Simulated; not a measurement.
# HfRu: one atom moved over a plane, part 2 of 2

The task, for HfRu: map the energy of atom 1 (Hf) over a plane.

DFT r2SCAN, scalar-relativistic, plane waves, PAW. Earlier steps stand in the parts before.

## Step 7: p = -0.100, q = 0.000

File input.yaml:

```yaml
crystal:
  lattice:
    - [3.225, 0.0, 0.0]
    - [0.0, 3.225, 0.0]
    - [0.0, 0.0, 3.225]
  atoms:
    - { symbol: Hf, position: [-0.0310077519, 0.0, 0.0] }
    - { symbol: Ru, position: [0.5, 0.5, 0.5] }
basis:
  ecutwfc: 500
kpoints:
  mp_grid: { grid: [14, 14, 14] }
hamiltonian:
  xc: r2scan
scf:
  occupations: { method: gaussian, width: 0.15 }
output:
  forces: true
  stress: true
  eigenvalues: true
```

Launch:

```console
dft run input.yaml --threads 1 --pin off --max-ram 2560MiB --backend cpu --events-out ev --progress --plain --runs-dir out
```

Output:

```text
Warning: RAYON_NUM_THREADS=1 ignored (pool sized by the plan → 1); use --threads N
Engine: dft, x86_64-unknown-linux-gnu
Pseudopotentials: kind: paw
Pseudopotential: Hf, paw, valence charge 26, recommended cutoff 500 eV (meta_gga), Hf.paw
Pseudopotential: Ru, paw, valence charge 16, recommended cutoff 500 eV (meta_gga), Ru.paw
Functional definition: r2SCAN
  parameter k0 = 0.174
  parameter k1 = 0.065
  parameter a1 = 4.9479
  exchange = r2scan_x(k0 = k0, k1 = k1, a1 = a1)
  correlation = r2scan_c
Crystal: 2 atoms, lattice volume = 33.542 Å³
Basis set: ecut = 500 eV, 847 PW (Γ), exchange–correlation on 96×96×96 points (64 copies of the dense FFT grid, shifted against one another)
Bands: 26, of which v1, the nominal top of the filled ones, is band 21 counted from 1 (20 counted from 0)
Symmetry: 8 space group operations
Space group: P4mm (ITA 99), of the structure as read, at distance tolerance 3.2e-5 Å
k-points: 288 of 2744 (time reversal used)
Non-local potential: Hf, projectors of the file, l = 0: 3, l = 1: 2, l = 2: 2, l = 3: 3
Non-local potential: Ru, projectors of the file, l = 0: 3, l = 1: 2, l = 2: 2, l = 3: 1
PAW form: soft (Blöchl's): semilocal exchange-correlation on the pseudo side does not see the compensation charge
PAW frozen core: Hf, regenerated for the run's functional (the file was generated under x = pbe(κ = 0.804, μ = 0.2195149727645171), c = pbe(β = 0.06672455060314922))
PAW frozen core: Ru, regenerated for the run's functional (the file was generated under x = pbe(κ = 0.804, μ = 0.2195149727645171), c = pbe(β = 0.06672455060314922))
PAW one-centre angular grid: Hf, 974 points (default); XC on 160 Gauss nodes
PAW one-centre angular grid: Ru, 590 points (default); XC on 160 Gauss nodes
Initial density: superposition of atomic densities (neutral atoms: chi_scale 0, normalization atom), corrected by the library's trained network
Initial wavefunctions: pseudopotential atomic-orbital guess
Functional: x = r2scan, c = r2scan; τ floored in thin density (d = 2e-4 eV/Å³)
SCF iter   1: F=—  HF=-21625.454127 eV  |F-HF|=—  |Δ(HF+E_count)|=         —  Δρ=1.38e-2  dr2=5.78e-2  dr2_τ=4.81e-2  ethr=1.77e-3  ⟨swp⟩=4.3  Hψ=26223  notcnv=0
preconditioner: auto → Kerker (q_TF=auto, 2.832 Å⁻¹)  [metal: Δε(μ)=0.019 eV  Ē_g=15.725 eV  σ=0.150 eV  W_gap=0.07  n_scr=18 (ndim 8)  ℏωp=36.3 eV  f_vac=0.000  D(μ)=0.34/eV (n_scr^D=0)]
SCF iter   2: F=—  HF=-21625.465507 eV  |F-HF|=—  |Δ(HF+E_count)|=   1.14e-2  Δρ=6.44e-3  dr2=1.93e-2  dr2_τ=5.33e-3  ethr=1.38e-4  ⟨swp⟩=2.0  Hψ=16715  notcnv=0  defer=128
SCF iter   3: F=—  HF=-21625.461952 eV  |F-HF|=—  |Δ(HF+E_count)|=   3.56e-3  Δρ=3.87e-3  dr2=2.13e-3  dr2_τ=1.66e-4  ethr=4.59e-5  ⟨swp⟩=2.0  Hψ=10046  notcnv=0  defer=128
SCF iter   4: F=—  HF=-21625.462473 eV  |F-HF|=—  |Δ(HF+E_count)|=   5.21e-4  Δρ=7.48e-4  dr2=2.45e-4  dr2_τ=2.86e-5  ethr=5.08e-6  ⟨swp⟩=2.0  Hψ=13021  notcnv=0  defer=128
SCF iter   5: F=—  HF=-21625.462451 eV  |F-HF|=—  |Δ(HF+E_count)|=   2.24e-5  Δρ=2.75e-4  dr2=3.84e-5  dr2_τ=5.27e-6  ethr=5.83e-7  ⟨swp⟩=2.0  Hψ=8900  notcnv=0  defer=128
SCF iter   6: F=—  HF=-21625.462444 eV  |F-HF|=—  |Δ(HF+E_count)|=   6.99e-6  Δρ=1.31e-4  dr2=9.12e-6  dr2_τ=2.30e-7  ethr=9.15e-8  ⟨swp⟩=2.0  Hψ=9341  notcnv=0  defer=127
SCF iter   7: F=—  HF=-21625.462444 eV  |F-HF|=—  |Δ(HF+E_count)|=   1.80e-7  Δρ=3.27e-5  dr2=6.25e-7  dr2_τ=2.25e-8  ethr=2.17e-8  ⟨swp⟩=1.6  Hψ=8922  notcnv=0  defer=127
SCF iter   8: F=-21625.462444 eV  HF=-21625.462444 eV  |F-HF|=3.73e-8  |Δ(HF+E_count)|=   6.55e-8  Δρ=9.16e-6  dr2=4.52e-8  dr2_τ=4.71e-9  ethr=2.38e-10  ⟨swp⟩=6.7  Hψ=31054  notcnv=0
SCF 1 converged in 8 iterations: F = -21625.462444 eV  dr2 = 4.52e-8
SCF converged after 8 iterations
Free energy (F): -21625.462444 eV
Harris-Foulkes:  -21625.462444 eV  (|F-HF|=3.73e-8)
Internal energy: -21625.458435 eV  (E = F + TS)
E sigma→0 (E₀):  -21625.460440 eV
Entropy (-TS):   -0.004009 eV (-2.004 meV/atom)
Fermi energy:    22.957511 eV
--- Per-component energies (eV) ---
  E_band       = 21.299154
  E_kinetic    = 941.604645
  E_local      = -6066.985769  (includes V_loc(G=0)·N_el)
  E_nonlocal   = -904.212539
  E_hartree    = 2695.547610
  E_xc         = -469.209726
  E_vxc        = -562.505728  (∫ρ·V_xc dr)
  E_paw        = -10432.848060  (= ΣΔE_a)
  E_vpaw       = 1188.890204  (= ΣTr[D̂ρ^β])
  E_aug_tail   = 0.000085  (compensation charges beyond the density's cutoff)
  E_vtau       = 33.411273  (kinetic-family band-sum trace: ∫τ·v_τ [+ j·A + Jᵃ·Aᵃ] dr)
  E_ewald      = -7389.365248
  E_core_change = 0.010566  (= ΣΔE_core)
  E_smearing   = -0.004009  (= −TS)
  E_closure    = -0.000000  (closes the sum)
  Σ components = -21625.462444   (vs F -21625.462444, Δ=0.00e0)
--- Forces (eV/Å), atoms counted from 1 ---
  atom   1  Hf     0.69126914     0.00000000     0.00000000
  atom   2  Ru    -0.69123756     0.00000000     0.00000000
  max |Σ_I F_I| component: 3.16e-5 eV/Å
--- Stress (GPa, compression-positive) ---
        1.529557       0.000000       0.000000
       -0.000000       1.819685       0.000000
        0.000000       0.000000       1.819685
  P = ⅓ Tr σ = 1.7230 GPa (17.230 kbar)
--- Band table (eV; the first three rows and the last of 288) ---
  k-point 0: bands = ["-51.9287", "-40.8600", "-21.1387", "-21.1387", "-21.1349", "-8.7225", "-8.7175", "-8.7175", "10.7485", "10.7485", "10.7485", "10.7643", "10.7660", "10.7660", "10.7738", "14.6121", "17.6986", "17.7485", "21.0569", "21.1093", "21.1093", "25.1215", "25.2650", "28.7880", "28.7880", "28.8708"]
  k-point 1: bands = ["-51.9284", "-40.8593", "-21.1432", "-21.1380", "-21.1342", "-8.7390", "-8.7220", "-8.7170", "10.7471", "10.7492", "10.7492", "10.7636", "10.7646", "10.7663", "10.7730", "14.7299", "17.7728", "17.8149", "21.0408", "21.0940", "21.1393", "25.0016", "25.2854", "28.3400", "28.3574", "28.7226"]
  k-point 2: bands = ["-51.9274", "-40.8572", "-21.1556", "-21.1360", "-21.1323", "-8.7991", "-8.7204", "-8.7159", "10.7432", "10.7504", "10.7506", "10.7573", "10.7659", "10.7677", "10.7707", "15.0742", "17.9492", "18.0420", "21.0005", "21.0534", "21.2235", "24.6184", "25.3764", "27.4107", "27.4692", "28.5361"]
  k-point 287: bands = ["-51.9092", "-40.8091", "-21.2146", "-21.2146", "-21.2104", "-9.0564", "-9.0510", "-9.0510", "10.7470", "10.7470", "10.7484", "10.7484", "10.7782", "10.7783", "10.7783", "19.6058", "19.6058", "19.6094", "20.9771", "20.9865", "20.9865", "23.1018", "23.1056", "29.5348", "29.5413", "30.2916"]
```

It took 39 s on 1 thread of Oxide Virtual Turin-like (Zen 5), shared host; peak memory 0.68 GiB.

## Step 8: p = -0.100, q = -0.100

input.yaml: that of step 7 with these lines changed.

```diff
@@ -6,3 +6,3 @@
   atoms:
-    - { symbol: Hf, position: [-0.0310077519, 0.0, 0.0] }
+    - { symbol: Hf, position: [-0.0310077519, -0.0310077519, 0.0] }
     - { symbol: Ru, position: [0.5, 0.5, 0.5] }
```

Launch:

```console
dft run input.yaml --threads 1 --pin off --max-ram 2560MiB --backend cpu --events-out ev --progress --plain --runs-dir out
```

Output:

```text
Warning: RAYON_NUM_THREADS=1 ignored (pool sized by the plan → 1); use --threads N
[... 10 set-up lines as earlier in the session ...]
Crystal: 2 atoms, lattice volume = 33.542 Å³
Basis set: ecut = 500 eV, 847 PW (Γ), exchange–correlation on 96×96×96 points (64 copies of the dense FFT grid, shifted against one another)
Bands: 26, of which v1, the nominal top of the filled ones, is band 21 counted from 1 (20 counted from 0)
[... 2 set-up lines as earlier in the session ...]
k-points: 456 of 2744 (time reversal used)
[... 10 set-up lines as earlier in the session ...]
SCF iter   1: F=—  HF=-21625.418669 eV  |F-HF|=—  |Δ(HF+E_count)|=         —  Δρ=1.38e-2  dr2=5.77e-2  dr2_τ=4.80e-2  ethr=1.77e-3  ⟨swp⟩=4.2  Hψ=41512  notcnv=0
preconditioner: auto → Kerker (q_TF=auto, 2.832 Å⁻¹)  [metal: Δε(μ)=0.050 eV  Ē_g=15.728 eV  σ=0.150 eV  W_gap=0.18  n_scr=18 (ndim 8)  ℏωp=36.3 eV  f_vac=0.000  D(μ)=0.34/eV (n_scr^D=0)]
SCF iter   2: F=—  HF=-21625.430556 eV  |F-HF|=—  |Δ(HF+E_count)|=   1.19e-2  Δρ=6.47e-3  dr2=1.99e-2  dr2_τ=5.39e-3  ethr=1.37e-4  ⟨swp⟩=2.0  Hψ=26564  notcnv=0  defer=243
SCF iter   3: F=—  HF=-21625.426965 eV  |F-HF|=—  |Δ(HF+E_count)|=   3.59e-3  Δρ=3.86e-3  dr2=2.19e-3  dr2_τ=1.69e-4  ethr=4.74e-5  ⟨swp⟩=2.0  Hψ=15806  notcnv=0  defer=243
SCF iter   4: F=—  HF=-21625.427490 eV  |F-HF|=—  |Δ(HF+E_count)|=   5.25e-4  Δρ=7.37e-4  dr2=2.36e-4  dr2_τ=2.74e-5  ethr=5.20e-6  ⟨swp⟩=2.0  Hψ=20635  notcnv=0  defer=243
SCF iter   5: F=—  HF=-21625.427465 eV  |F-HF|=—  |Δ(HF+E_count)|=   2.51e-5  Δρ=2.50e-4  dr2=3.25e-5  dr2_τ=4.18e-6  ethr=5.61e-7  ⟨swp⟩=2.0  Hψ=14412  notcnv=0  defer=243
SCF iter   6: F=—  HF=-21625.427463 eV  |F-HF|=—  |Δ(HF+E_count)|=   1.81e-6  Δρ=1.12e-4  dr2=6.42e-6  dr2_τ=1.34e-7  ethr=7.73e-8  ⟨swp⟩=2.6  Hψ=18720  notcnv=0  defer=242
SCF iter   7: F=—  HF=-21625.427463 eV  |F-HF|=—  |Δ(HF+E_count)|=   1.26e-7  Δρ=3.01e-5  dr2=5.25e-7  dr2_τ=1.71e-8  ethr=1.53e-8  ⟨swp⟩=2.5  Hψ=18249  notcnv=0  defer=242
SCF iter   8: F=-21625.427463 eV  HF=-21625.427463 eV  |F-HF|=2.36e-8  |Δ(HF+E_count)|=   5.23e-8  Δρ=7.30e-6  dr2=2.92e-8  dr2_τ=3.31e-9  ethr=2.38e-10  ⟨swp⟩=6.8  Hψ=50224  notcnv=0
SCF 1 converged in 8 iterations: F = -21625.427463 eV  dr2 = 2.92e-8
SCF converged after 8 iterations
Free energy (F): -21625.427463 eV
Harris-Foulkes:  -21625.427463 eV  (|F-HF|=2.36e-8)
Internal energy: -21625.423363 eV  (E = F + TS)
E sigma→0 (E₀):  -21625.425413 eV
Entropy (-TS):   -0.004100 eV (-2.050 meV/atom)
Fermi energy:    22.969798 eV
--- Per-component energies (eV) ---
  E_band       = 21.314303
  E_kinetic    = 941.896176
  E_local      = -6074.781597  (includes V_loc(G=0)·N_el)
  E_nonlocal   = -904.133082
  E_hartree    = 2699.392832
  E_xc         = -469.278073
  E_vxc        = -562.614214  (∫ρ·V_xc dr)
  E_paw        = -10432.926627  (= ΣΔE_a)
  E_vpaw       = 1188.736958  (= ΣTr[D̂ρ^β])
  E_aug_tail   = 0.000089  (compensation charges beyond the density's cutoff)
  E_vtau       = 33.423422  (kinetic-family band-sum trace: ∫τ·v_τ [+ j·A + Jᵃ·Aᵃ] dr)
  E_ewald      = -7385.603648
  E_core_change = 0.010566  (= ΣΔE_core)
  E_smearing   = -0.004100  (= −TS)
  E_closure    = 0.000000  (closes the sum)
  Σ components = -21625.427463   (vs F -21625.427463, Δ=0.00e0)
--- Forces (eV/Å), atoms counted from 1 ---
  atom   1  Hf     0.69898261     0.69898261     0.00000000
  atom   2  Ru    -0.69895589    -0.69895589     0.00000000
  max |Σ_I F_I| component: 2.67e-5 eV/Å
--- Stress (GPa, compression-positive) ---
        2.266712       0.625862       0.000000
        0.625862       2.266712       0.000000
        0.000000       0.000000       2.575475
  P = ⅓ Tr σ = 2.3696 GPa (23.696 kbar)
--- Band table (eV; the first three rows and the last of 456) ---
  k-point 0: bands = ["-51.9271", "-40.8569", "-21.1425", "-21.1407", "-21.1306", "-8.7217", "-8.7190", "-8.7151", "10.7512", "10.7520", "10.7524", "10.7685", "10.7687", "10.7702", "10.7769", "14.6189", "17.6972", "17.7473", "21.0275", "21.1224", "21.1261", "25.0821", "25.2251", "28.7259", "28.7341", "28.9020"]
  k-point 1: bands = ["-51.9267", "-40.8562", "-21.1452", "-21.1418", "-21.1299", "-8.7367", "-8.7213", "-8.7184", "10.7505", "10.7519", "10.7530", "10.7679", "10.7689", "10.7691", "10.7761", "14.7367", "17.7834", "17.8001", "21.0115", "21.1064", "21.1548", "24.9360", "25.2669", "28.3205", "28.4055", "28.6762"]
  k-point 2: bands = ["-51.9258", "-40.8542", "-21.1576", "-21.1399", "-21.1280", "-8.7967", "-8.7201", "-8.7168", "10.7466", "10.7532", "10.7542", "10.7616", "10.7703", "10.7707", "10.7740", "15.0811", "17.9563", "18.0255", "20.9721", "21.0630", "21.2345", "24.5375", "25.3658", "27.4786", "27.5070", "28.5070"]
  k-point 455: bands = ["-51.9074", "-40.8061", "-21.2191", "-21.2173", "-21.2064", "-9.0552", "-9.0519", "-9.0478", "10.7506", "10.7508", "10.7514", "10.7527", "10.7818", "10.7820", "10.7821", "19.6027", "19.6055", "19.6056", "20.9652", "21.0059", "21.0282", "23.0937", "23.0982", "29.5283", "29.5342", "30.2387"]
```

It took 41 s on 1 thread of Oxide Virtual Turin-like (Zen 5), shared host; peak memory 0.82 GiB.

## Step 9: Results of the scan

Energy above the undisturbed cell in eV/cell; points alike by symmetry are filled in, and a dash was not computed:

```csv
p \ q,-0.200,-0.100,0.000,0.100,0.200
-0.200,0.280,0.174,0.138,0.174,0.280
-0.100,0.174,0.070,0.035,0.070,0.174
0.000,0.138,0.035,0.000,0.035,0.138
0.100,0.174,0.070,0.035,0.070,0.174
0.200,0.280,0.174,0.138,0.174,0.280
```

Pressure in GPa:

```
 p \ q  -0.200  -0.100  0.000  0.100  0.200
-0.200     6.3     4.3    3.6    4.3    6.3
-0.100     4.3     2.4    1.7    2.4    4.3
 0.000     3.6     1.7    1.1    1.7    3.6
 0.100     4.3     2.4    1.7    2.4    4.3
 0.200     6.3     4.3    3.6    4.3    6.3
```

## Step 10: Results

This closing draws on all 2 parts.

| quantity | value |
| --- | --- |
| highest point | 0.280 eV/cell at (p, q) = (-0.200, -0.200) |
| lowest point away from the origin | 0.035 eV/cell at (-0.100, 0.000) |

What this shows: The undisturbed cell is the lowest computed point. Spin-orbit coupling is left out for Hf.
